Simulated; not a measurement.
A run of the program is set up as follows.

The input input.yaml:

```yaml
crystal:
  lattice:
    - [0.0, 2.325, 2.325]
    - [2.325, 0.0, 2.325]
    - [2.325, 2.325, 0.0]
  atoms:
    - { symbol: Zr, position: [0.0, 0.0, 0.0] }
    - { symbol: B, position: [0.5, 0.5, 0.5] }
hamiltonian:
  xc: pbesol
  pseudopotentials: { kind: paw }
kpoints:
  mp_grid: { grid: [8, 8, 8] }
scf:
  occupations: { method: fermi_dirac, width: 0.05 }
  n_extra_bands: 6
output:
  forces: true
  stress: true
  eigenvalues: true
  dos: { projected: false, de: 0.05, nscf_kmesh: { grid: [12, 12, 12] } }
```

Potentials or basis: built-in PAW.

Command:

```console
$ dft run input.yaml --threads 2 --pin off --max-ram 5632MiB --backend cpu --events-out ev --progress --plain --runs-dir out
```

Predict the pressure.

29.6 GPa.

Estimate the band gap on the k mesh.

none (metal or under the smearing width).

States per cell in windows of 0.5 eV (zero at the Fermi level; states under -8 eV left out):
```
from (eV)  total
     -8.0   0.05
     -7.5   0.08
     -7.0   0.11
     -6.5   0.36
     -6.0   0.49
     -5.5   0.55
     -5.0   0.29
     -4.5   0.06
     -4.0   0.05
     -3.5   0.20
     -3.0   0.40
     -2.5   0.47
     -2.0   0.45
     -1.5   1.11
     -1.0   1.72
     -0.5   0.68
      0.0   0.39
      0.5   0.27
      1.0   0.19
      1.5   0.15
      2.0   0.25
      2.5   0.34
      3.0   0.37
      3.5   0.39
      4.0   0.49
      4.5   0.48
      5.0   0.66
      5.5   0.93
      6.0   0.61
      6.5   1.07
      7.0   0.77
      7.5   0.29
```

Caveat: the pressure on the cell as given is tens of GPa; the PAW data sets come from PBE, with cores solved anew for the run's functional, which leaves a small shift of forces and pressure.

Cost: the run behind this (2 atoms in its input) needed 0.82 s of wall time on 2 threads of Intel Xeon Platinum 8488C (Sapphire Rapids), with a peak memory of 0.34 GiB. The host was shared with other jobs. The program was a development build.
